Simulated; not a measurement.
# LiGaPt (P6_3/mmc): relaxations under a series of pressures from a Python script

How does LiGaPt (P6_3/mmc) give way under pressure? Aim: relaxations under a series of pressures, for LiGaPt (P6_3/mmc), run from a script.

Program: an electronic-structure code through its Python package. Level of theory: DFT PBEsol, plane waves, PAW. These are calculated values, not measurements.

## Step 1: The system

The structure is hexagonal, space group P6_3/mmc (No. 194). The conventional cell has a = 4.203 Å, b = 4.203 Å, c = 5.420 Å, α = 90.00°, β = 90.00°, γ = 120.00°. Li (site symmetry -6m2) has 5 Ga at 2.43 to 2.71 Å and 6 Pt at 2.78 Å in its first shell of neighbours. Ga (site symmetry -6m2) has 5 Li at 2.43 to 2.71 Å and 6 Pt at 2.78 Å in its first shell of neighbours. Around Pt (site symmetry -3m) lie 2 Pt at 2.71 Å and 6 Li at 2.78 Å and 6 Ga at 2.78 Å.

The script holds or builds the structure itself.

## Step 2: The script

The input, compress_ligapt.py:

```python
# -*- coding: utf-8 -*-
"""Cell of LiGaPt under pressure."""

import dft as az
import numpy as np

FILLING = "fermi_dirac"
SMEARING_WIDTH = 0.05
FUNCTIONAL = "pbesol"
K_DENSITY = 3.4

def edges_and_angles(cell):
    cell = np.asarray(cell)
    a, b, c = np.linalg.norm(cell, axis=1)
    cosines = cell[1] @ cell[2] / (b * c), cell[0] @ cell[2] / (a * c), cell[0] @ cell[1] / (a * b)
    return (a, b, c, *np.degrees(np.arccos(cosines)))

lattice = az.Lattice.of(
    [4.202878, 0.0, 0.0],
    [-2.101439, 3.639799, 0.0],
    [0.0, 0.0, 5.420199],
)
sites = [
    ("Li", [1 / 3, 2 / 3, 0.75]),
    ("Li", [2 / 3, 1 / 3, 0.25]),
    ("Ga", [1 / 3, 2 / 3, 0.25]),
    ("Ga", [2 / 3, 1 / 3, 0.75]),
    ("Pt", [0.0, 0.0, 0.0]),
    ("Pt", [0.0, 0.0, 0.5]),
]
ligapt = az.Crystal(lattice=lattice)
for symbol, position in sites:
    ligapt = ligapt.atom(symbol, position)

calculation = (
    ligapt.calculation()
    .occupations(FILLING, width=SMEARING_WIDTH)
    .pseudopotentials("paw")
    .functional(FUNCTIONAL)
    .kpoints(density=K_DENSITY)  # sampling of the Brillouin zone
)

# H = F + PV, with 1 GPa A^3 = 1/160.21766 eV
rows = []
for pressure in [0, 5, 10, 20]:
    done = calculation.relax(cell=True, pressure=pressure, force_tolerance=0.02).run(threads=1, pin="off")
    cell = done.lattice.cell_ang
    n_atoms = len(done.lattice.sites)
    volume = abs(np.linalg.det(cell)) / n_atoms
    enthalpy = done.report["free_energy_ev"] / n_atoms + pressure * volume / 160.21766
    rows.append((pressure, volume, enthalpy, *edges_and_angles(cell)))
    print(f"{pressure} GPa done: {volume:.4f} A^3/atom")

print(" P (GPa)  V (A^3/atom)  H (eV/atom)     a       b       c")
for row in rows:
    print("{:8.1f} {:12.4f} {:14.5f} {:7.4f} {:7.4f} {:7.4f}".format(*row[:6]))
p, v = np.array([row[0] for row in rows], float), np.array([row[1] for row in rows])
print("mean bulk modulus between rows (GPa):", np.round(-np.diff(p) / np.diff(np.log(v)), 1))
```

## Step 3: What the engine is handed

The engine receives this input (first run):

```yaml
crystal:
  lattice:
    - [4.202878, 0.0, 0.0]
    - [-2.101439, 3.639799, 0.0]
    - [0.0, 0.0, 5.420199]
  atoms:
    - { symbol: Li, position: [0.3333333333333333, 0.6666666666666666, 0.75] }
    - { symbol: Li, position: [0.6666666666666666, 0.3333333333333333, 0.25] }
    - { symbol: Ga, position: [0.3333333333333333, 0.6666666666666666, 0.25] }
    - { symbol: Ga, position: [0.6666666666666666, 0.3333333333333333, 0.75] }
    - { symbol: Pt, position: [0.0, 0.0, 0.0] }
    - { symbol: Pt, position: [0.0, 0.0, 0.5] }
kpoints:
  mp_grid:
    kspacing: 0.29411764705882354
hamiltonian:
  xc: pbesol
  pseudopotentials:
    kind: paw
scf:
  occupations:
    method: fermi_dirac
    width: 0.05
relax:
  f_tol: 0.02
  cell:
    p_target: 0.0
```

## Step 4: Launch

Run with:

```bash
> python compress_ligapt.py
```

Log:

```text
DeckWarning: basis.ecutwfc = 420 eV, auto-derived from the records' recommended cutoffs: set by Li (normal level)
0 GPa done: 13.1932 A^3/atom
5 GPa done: 12.7350 A^3/atom
10 GPa done: 12.3570 A^3/atom
20 GPa done: 11.7530 A^3/atom
 P (GPa)  V (A^3/atom)  H (eV/atom)     a       b       c
     0.0      13.1932    -5443.98555  4.1256  4.1256  5.3704
     5.0      12.7350    -5443.58121  4.0710  4.0710  5.3237
    10.0      12.3570    -5443.18984  4.0250  4.0250  5.2844
    20.0      11.7530    -5442.43829  3.9498  3.9498  5.2194
mean bulk modulus between rows (GPa): [141.5 165.9 199.5]
```

(Warnings from the package without file and line.)

It took 71 s on 1 thread of Arm Neoverse V2, shared host; peak memory 0.49 GiB.

## Step 5: Run by run

From the records of these 4 runs:

```tsv
run	pressure asked (GPa)	energy from run 1 (meV/atom)	final volume (Å³/atom)	pressure (GPa)	SCF cycles in all	CPU time (s)
1	0	0.00	13.19	-0.01	29	14
2	5	6.91	12.74	5.01	36	18
3	10	24.44	12.36	10.00	37	19
4	20	80.13	11.75	19.99	37	19
```

Energies are free energies F = E - TS of the smeared occupations. 

## Step 6: Path of the relaxation of run 1

Relaxation path:

```csv
step,energy from step 1 (eV/cell),largest force component (eV/Å),pressure (GPa),volume (Å³)
1,0.0000,0.0000,-5.29,82.92
2,-0.0488,0.0000,2.73,77.81
3,-0.0674,0.0000,-0.19,79.25
4,-0.0675,0.0000,-0.01,79.16
5,-0.0664,0.0000,-0.01,79.16
```

Step 1 is the start. Step 5 repeats the geometry before it on a plane-wave basis chosen anew for that cell, so its energy need not be comparable with the rows above.

«Before» is this run's own start.

|  | before | after | change |
| --- | --- | --- | --- |
| a (Å) | 4.203 | 4.126 | -1.8 % |
| b (Å) | 4.203 | 4.126 | -1.8 % |
| c (Å) | 5.420 | 5.370 | -0.9 % |
| volume (Å³/atom) | 13.82 | 13.19 | -4.5 % |
| shortest distance (Å) | 2.427 | 2.382 | -1.8 % |
| space group (0.01 Å) | P6_3/mmc | P6_3/mmc | same |

Forces and stress were held to the start's 24 operations: a distortion of lower symmetry was not tested.

## Step 7: Path of the relaxation of run 4

The steps of the relaxation:

| step | E - E(step 1) (eV/cell) | largest force component (eV/Å) | pressure (GPa) | volume (Å³) |
| --- | --- | --- | --- | --- |
| 1 | 0.0000 | 0.0000 | -5.29 | 82.92 |
| 2 | 0.2988 | 0.0000 | 16.96 | 71.88 |
| 3 | 0.4718 | 0.0000 | 21.36 | 70.05 |
| 4 | 0.4024 | 0.0000 | 19.78 | 70.58 |
| 5 | 0.4103 | 0.0000 | 19.99 | 70.52 |
| 6 | 0.4144 | 0.0000 | 19.99 | 70.52 |

Step 1 is the start. Step 6 repeats the geometry before it on a plane-wave basis chosen anew for that cell, so its energy need not be comparable with the rows above.

«Before» is this run's own start.

|  | before | after | change |
| --- | --- | --- | --- |
| a (Å) | 4.203 | 3.950 | -6.0 % |
| b (Å) | 4.203 | 3.950 | -6.0 % |
| c (Å) | 5.420 | 5.219 | -3.7 % |
| volume (Å³/atom) | 13.82 | 11.75 | -15.0 % |
| shortest distance (Å) | 2.427 | 2.280 | -6.0 % |
| space group (0.01 Å) | P6_3/mmc | P6_3/mmc | same |

Forces and stress were held to the start's 24 operations: a distortion of lower symmetry was not tested.

Under a set pressure the enthalpy E + pV is minimised, so E itself may rise.

## Step 8: Outcome

| quantity | value |
| --- | --- |
| bulk modulus between neighbouring pressures | 141.5 to 199.5 GPa |
| runs compared | 4 |
| range of energy | 80.13 meV/atom |

The crystal stiffens as it is compressed. The volume falls from 13.19 Å³ an atom at 0 GPa to 11.75 at 20 GPa, by 10.9 %. Between 0 and 5 GPa, -V dP/dV is about 141 GPa, a mean over that step. In run 1, over 3 moves the cell shrank by 4.5 % in volume, and the space group stayed P6_3/mmc. In run 4, over 4 moves the cell shrank by 15.0 % in volume under the 20 GPa asked, and the space group stayed P6_3/mmc. Reading the output:
- At a fixed pressure a relaxation lowers the enthalpy F + PV, while F alone can rise.
- The mesh is modest for a metal, so energies can be off by several to tens of meV an atom and pressures by half a GPa or more; differences at equal mesh fare better.
- Spin-orbit coupling, which matters for elements this heavy, is left out.
- The structure comes from a database of computed cells and needn't be a stable or known phase.
- Symmetry holds the cell in this phase, so another phase that may be stable under pressure is not reached.
